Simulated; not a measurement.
# CH₄AlClFN: one molecule under many settings, part 2 of 2

Gaussian basis; the settings change from run to run.

## (7) BHLYP/def2-TZVPP

This run has atoms shaken by 0.03 Å.

Input file in.yaml:

```yaml
crystal:
  periodic: [false, false, false]
  atoms:
    - {symbol: C, position_ang: [-1.170862, -0.507322, -0.381405]}
    - {symbol: N, position_ang: [0.234012, 0.049746, -0.473897]}
    - {symbol: Al, position_ang: [1.244420, 0.496666, 0.773484]}
    - {symbol: F, position_ang: [0.739974, 0.434139, 2.338177]}
    - {symbol: Cl, position_ang: [3.120198, 1.267166, 0.294366]}
    - {symbol: H, position_ang: [-1.249422, -1.513689, -0.813633]}
    - {symbol: H, position_ang: [-1.479011, -0.511228, 0.662147]}
    - {symbol: H, position_ang: [-1.905870, 0.139450, -0.818294]}
    - {symbol: H, position_ang: [0.442082, 0.158786, -1.435417]}
basis:
  gaussian: {orbitals: def2-TZVPP}
hamiltonian: {xc: {name: BHLYP}}
output: {forces: true}
```

On the command line:

```console
$ dft run in.yaml --threads 4 --pin off --events-out ev --progress --plain --max-ram 10444MiB
```

The program printed, shortened:

```text
Functional definition: BHLYP
  name "BHLYP"
  cite "Becke, J. Chem. Phys. 98, 1372 (1993) doi:10.1063/1.464304"
  cite "Becke, Phys. Rev. A 38, 3098 (1988) doi:10.1103/PhysRevA.38.3098"
  cite "Lee, Yang & Parr, Phys. Rev. B 37, 785 (1988) doi:10.1103/PhysRevB.37.785"
[...]
1450 factors; their error is unknown
[...]
mean field -24434.03697462 eV, -897.9342968321 hartree, gradient 5.4e-5 eV, S^2 0.000000; 0 other end points of the search recorded, 0 dependent functions left out
[...]
reference -24434.03716294 eV, -897.9343037530 hartree; 28, 28 occupied and 205, 205 virtual orbitals, 1450 factors
Total energy: -24434.03716294 eV, -897.9343037530 hartree
Atom 0 at    -1.170862    -0.507322    -0.381405 Å, force     1.182829     0.250648     0.752962 eV/Å
Atom 1 at     0.234012     0.049746    -0.473897 Å, force    -3.576101    -1.434618    -1.485184 eV/Å
Atom 2 at     1.244420     0.496666     0.773484 Å, force     1.313374     0.800641     1.853012 eV/Å
Atom 3 at     0.739974     0.434139     2.338177 Å, force     0.185297    -0.052484    -0.417938 eV/Å
Atom 4 at     3.120198     1.267166     0.294366 Å, force     0.011792    -0.038962     0.140521 eV/Å
Atom 5 at    -1.249422    -1.513689    -0.813633 Å, force     0.092995     0.513520     0.279123 eV/Å
Atom 6 at    -1.479011    -0.511228     0.662147 Å, force     0.295705    -0.455613    -0.079626 eV/Å
Atom 7 at    -1.905870     0.139450    -0.818294 Å, force     0.008162     0.284161    -0.680657 eV/Å
Atom 8 at     0.442082     0.158786    -1.435417 Å, force     0.485946     0.132708    -0.362214 eV/Å
Dipole moment:    -0.381196    -0.196007    -0.410784 e Å
```

It took 3 s on 4 threads of Arm Neoverse V2, shared host; peak memory 0.65 GiB.

Largest force 4.129 eV/Å, dipole 2.85 D.

## (8) revPBE0/6-31G

Set apart from the defaults: atoms shaken by 0.08 Å, D3(BJ) dispersion.

Input file in.yaml:

```yaml
crystal:
  periodic: [false, false, false]
  atoms:
    - {symbol: C, position_ang: [-1.136117, -0.541448, -0.424037]}
    - {symbol: N, position_ang: [0.109336, 0.122709, -0.401472]}
    - {symbol: Al, position_ang: [1.208743, 0.505993, 0.830395]}
    - {symbol: F, position_ang: [0.822538, 0.235819, 2.208886]}
    - {symbol: Cl, position_ang: [3.202001, 1.358130, 0.317129]}
    - {symbol: H, position_ang: [-1.292907, -1.610908, -0.829834]}
    - {symbol: H, position_ang: [-1.433311, -0.495985, 0.573276]}
    - {symbol: H, position_ang: [-1.877207, 0.238053, -0.924549]}
    - {symbol: H, position_ang: [0.554910, 0.138256, -1.473399]}
basis:
  gaussian: {orbitals: 6-31G}
hamiltonian: {xc: {name: revPBE0}, dispersion: d3bj}
```

Launched as before.

The program printed, shortened:

```text
Functional definition: revPBE0
  name "revPBE0"
  cite "Zhang & Yang, Phys. Rev. Lett. 80, 890 (1998) doi:10.1103/PhysRevLett.80.890"
  cite "Adamo & Barone, J. Chem. Phys. 110, 6158 (1999) doi:10.1063/1.478522"
  cite "Perdew, Burke & Ernzerhof, Phys. Rev. Lett. 77, 3865 (1996) doi:10.1103/PhysRevLett.77.3865"
[...]
747 factors; integrals over basis functions are off by at most 2.0e-4 eV
[...]
mean field -24421.75646228 eV, -897.4829963277 hartree, gradient 2.0e-5 eV, S^2 0.000000; 0 other end points of the search recorded, 0 dependent functions left out
reference -24421.75650153 eV, -897.4829977702 hartree; 28, 28 occupied and 33, 33 virtual orbitals, 747 factors
Total energy: -24422.12731089 eV, -897.4966247629 hartree
```

It took 0.65 s on 4 threads of Arm Neoverse V2, shared host.

## (9) r2SCAN/STO-3G

Set apart from the defaults: multiplicity 3, restricted open-shell orbitals, density fitting with def2-universal-jkfit, D4 dispersion, the search for lower states set to off.

Input file in.yaml:

```yaml
crystal:
  periodic: [false, false, false]
  atoms:
    - {symbol: C, position_ang: [-1.168344, -0.494215, -0.390395]}
    - {symbol: N, position_ang: [0.174829, 0.037961, -0.516391]}
    - {symbol: Al, position_ang: [1.265433, 0.531367, 0.756792]}
    - {symbol: F, position_ang: [0.791570, 0.411982, 2.324680]}
    - {symbol: Cl, position_ang: [3.160441, 1.270238, 0.318750]}
    - {symbol: H, position_ang: [-1.253041, -1.500565, -0.814955]}
    - {symbol: H, position_ang: [-1.444846, -0.561634, 0.663529]}
    - {symbol: H, position_ang: [-1.911037, 0.143337, -0.882483]}
    - {symbol: H, position_ang: [0.473494, 0.115230, -1.476627]}
basis:
  gaussian: {orbitals: STO-3G, fitting: {mean_field: def2-universal-jkfit}}
magnetization: {spin_polarized: false, initial_magnetization: 2}
hamiltonian: {xc: {name: r2SCAN}, dispersion: d4}
scf: {lower_state_search: off}
output: {forces: true}
```

Launched as before.

The program printed, shortened:

```text
Functional definition: r2SCAN
  name "r2SCAN"
  cite "Furness, Kaplan, Ning, Perdew & Sun, J. Phys. Chem. Lett. 11, 8208 (2020) doi:10.1021/acs.jpclett.0c02405"
  cite "Furness, Kaplan, Ning, Perdew & Sun, J. Phys. Chem. Lett. 11, 9248 (2020) doi:10.1021/acs.jpclett.0c03077"
  parent r2scan
[...]
557 factors; integrals over basis functions are off by at most 9.1e-3 eV
[...]
mean field -24135.45486430 eV, -886.9616066643 hartree, gradient 2.6e-6 eV, S^2 2.000000; 0 other end points of the search recorded, 0 dependent functions left out
[...]
reference -24135.45487035 eV, -886.9616068864 hartree; 29, 27 occupied and 8, 10 virtual orbitals, 557 factors
Total energy: -24135.49908526 eV, -886.9632317545 hartree
Atom 0 at    -1.168344    -0.494215    -0.390395 Å, force    -2.730694    -1.110270    -0.287581 eV/Å
Atom 1 at     0.174829     0.037961    -0.516391 Å, force    -2.326972    -0.958017    -0.621523 eV/Å
Atom 2 at     1.265433     0.531367     0.756792 Å, force     1.949741     0.888893     2.602548 eV/Å
Atom 3 at     0.791570     0.411982     2.324680 Å, force    -1.071673    -0.309998     2.596567 eV/Å
Atom 4 at     3.160441     1.270238     0.318750 Å, force     3.594295     1.406891    -0.755587 eV/Å
Atom 5 at    -1.253041    -1.500565    -0.814955 Å, force    -0.061193    -0.393309    -0.323237 eV/Å
Atom 6 at    -1.444846    -0.561634     0.663529 Å, force     0.212191     0.111084     0.593108 eV/Å
Atom 7 at    -1.911037     0.143337    -0.882483 Å, force    -0.305135     0.220211    -0.348433 eV/Å
Atom 8 at     0.473494     0.115230    -1.476627 Å, force     0.739439     0.144516    -3.455862 eV/Å
Dipole moment:    -1.201564    -0.498448    -0.405577 e Å
Checks for a lower state left out: stability, starts, cluster_reference, orbital_swaps, neighbouring_geometries, increment
```

Wall time 1.3 s (4 threads of Arm Neoverse V2, shared host).

Largest force 3.933 eV/Å, dipole 6.54 D.

## (10) revPBE0/def2-SVPD

This run has charge -1, multiplicity 2, atoms shaken by 0.08 Å, D3(BJ) with three-body dispersion.

Input file in.yaml:

```yaml
crystal:
  periodic: [false, false, false]
  atoms:
    - {symbol: C, position_ang: [-1.108466, -0.678960, -0.425144]}
    - {symbol: N, position_ang: [0.291250, 0.219126, -0.441079]}
    - {symbol: Al, position_ang: [1.245489, 0.545186, 0.727022]}
    - {symbol: F, position_ang: [0.802646, 0.342334, 2.277617]}
    - {symbol: Cl, position_ang: [3.309116, 1.249610, 0.354328]}
    - {symbol: H, position_ang: [-1.141612, -1.553411, -0.873153]}
    - {symbol: H, position_ang: [-1.364460, -0.582486, 0.647554]}
    - {symbol: H, position_ang: [-1.817863, 0.196934, -0.760160]}
    - {symbol: H, position_ang: [0.402127, 0.079250, -1.323305]}
basis:
  gaussian: {orbitals: def2-SVPD}
total_charge: -1
magnetization: {spin_polarized: true, initial_magnetization: 1}
hamiltonian: {xc: {name: revPBE0}, dispersion: d3bjatm}
output: {forces: true}
```

Launched as before.

The program printed, shortened:

```text
Functional definition: revPBE0
  name "revPBE0"
  cite "Zhang & Yang, Phys. Rev. Lett. 80, 890 (1998) doi:10.1103/PhysRevLett.80.890"
  cite "Adamo & Barone, J. Chem. Phys. 110, 6158 (1999) doi:10.1063/1.478522"
  cite "Perdew, Burke & Ernzerhof, Phys. Rev. Lett. 77, 3865 (1996) doi:10.1103/PhysRevLett.77.3865"
[...]
1390 factors; integrals over basis functions are off by at most 1.0e-3 eV
[...]
mean field -24414.99760337 eV, -897.2346128440 hartree, gradient 5.8e-5 eV, S^2 0.751356; 2 other end points of the search recorded, 0 dependent functions left out
[...]
reference -24414.99765224 eV, -897.2346146401 hartree; 29, 28 occupied and 117, 118 virtual orbitals, 1390 factors
Total energy: -24415.37183375 eV, -897.2483655567 hartree
Atom 0 at    -1.108466    -0.678960    -0.425144 Å, force     0.516260    10.345658     4.282236 eV/Å
Atom 1 at     0.291250     0.219126    -0.441079 Å, force    -9.615307    -4.510871    -1.481667 eV/Å
Atom 2 at     1.245489     0.545186     0.727022 Å, force     6.891926     2.702109     5.441729 eV/Å
Atom 3 at     0.802646     0.342334     2.277617 Å, force    -0.616468    -0.344752     2.162945 eV/Å
Atom 4 at     3.309116     1.249610     0.354328 Å, force    -0.214885    -0.093312     0.012503 eV/Å
Atom 5 at    -1.141612    -1.553411    -0.873153 Å, force     0.207981    -4.575500    -2.422331 eV/Å
Atom 6 at    -1.364460    -0.582486     0.647554 Å, force     0.018528    -1.283787    -0.142627 eV/Å
Atom 7 at    -1.817863     0.196934    -0.760160 Å, force     0.756731    -2.128603    -0.409221 eV/Å
Atom 8 at     0.402127     0.079250    -1.323305 Å, force     2.055233    -0.110943    -7.443566 eV/Å
Dipole moment:    -0.544258    -0.420718    -0.511156 e Å
```

Wall time 4.5 s (4 threads of Arm Neoverse V2, shared host); peak memory 0.53 GiB.

Largest force 11.209 eV/Å, ⟨S²⟩ 0.751.

## (11) All runs side by side

```tsv
level	charge	multiplicity	geometry	functions	energy (eV)	time
revPBE0/6-31G*	0	1	scaled	91	-24426.453	1 s
MP2/cc-pVTZ-DK	0	1	relaxed	214	-24454.032	1.7 s
wB97X/pcseg-2	0	1	relaxed	214	-24435.482	9.5 s
wB97X-V/def2-SVPD	0	1	relaxed	146	-24419.589	5.5 s
PBE0/aug-cc-pVDZ	0	1	relaxed	159	-24421.348	3.2 s
BHLYP/def2-TZVPP	0	1	shaken	233	-24434.037	3 s
revPBE0/6-31G	0	1	shaken	61	-24422.127	0.65 s
r2SCAN/STO-3G	0	3	relaxed	37	-24135.499	1.3 s
revPBE0/def2-SVPD	-1	2	shaken	146	-24415.372	4.5 s
```

## (12) Results

This closing draws on all 2 parts.

```
                                         quantity                  value
                                             runs                      9
                                         quickest  revPBE0/6-31G, 0.65 s
                                          slowest   wB97X/pcseg-2, 9.5 s
spread of total energies, same state and geometry                34.4 eV
                  dipole, same state and geometry         2.54 to 2.59 D
```

In words: Run time spans a factor of 15, from revPBE0/6-31G to wB97X/pcseg-2. The jobs differ in tasks and options as well as level. Some of these runs are scalar-relativistic and others not, which shifts the totals of all-electron atoms past neon by eV; core potentials, where a basis has them, take the core out of the total altogether. At the PBE0-D4/def2-TZVP geometry and in the same state, runs without warnings or point charges leave forces up to 0.98 eV/Å (wB97X-V/def2-SVPD), against 4.1 eV/Å where the atoms were moved. At that geometry and state the dipole changes by 2 % between the lowest and highest value.
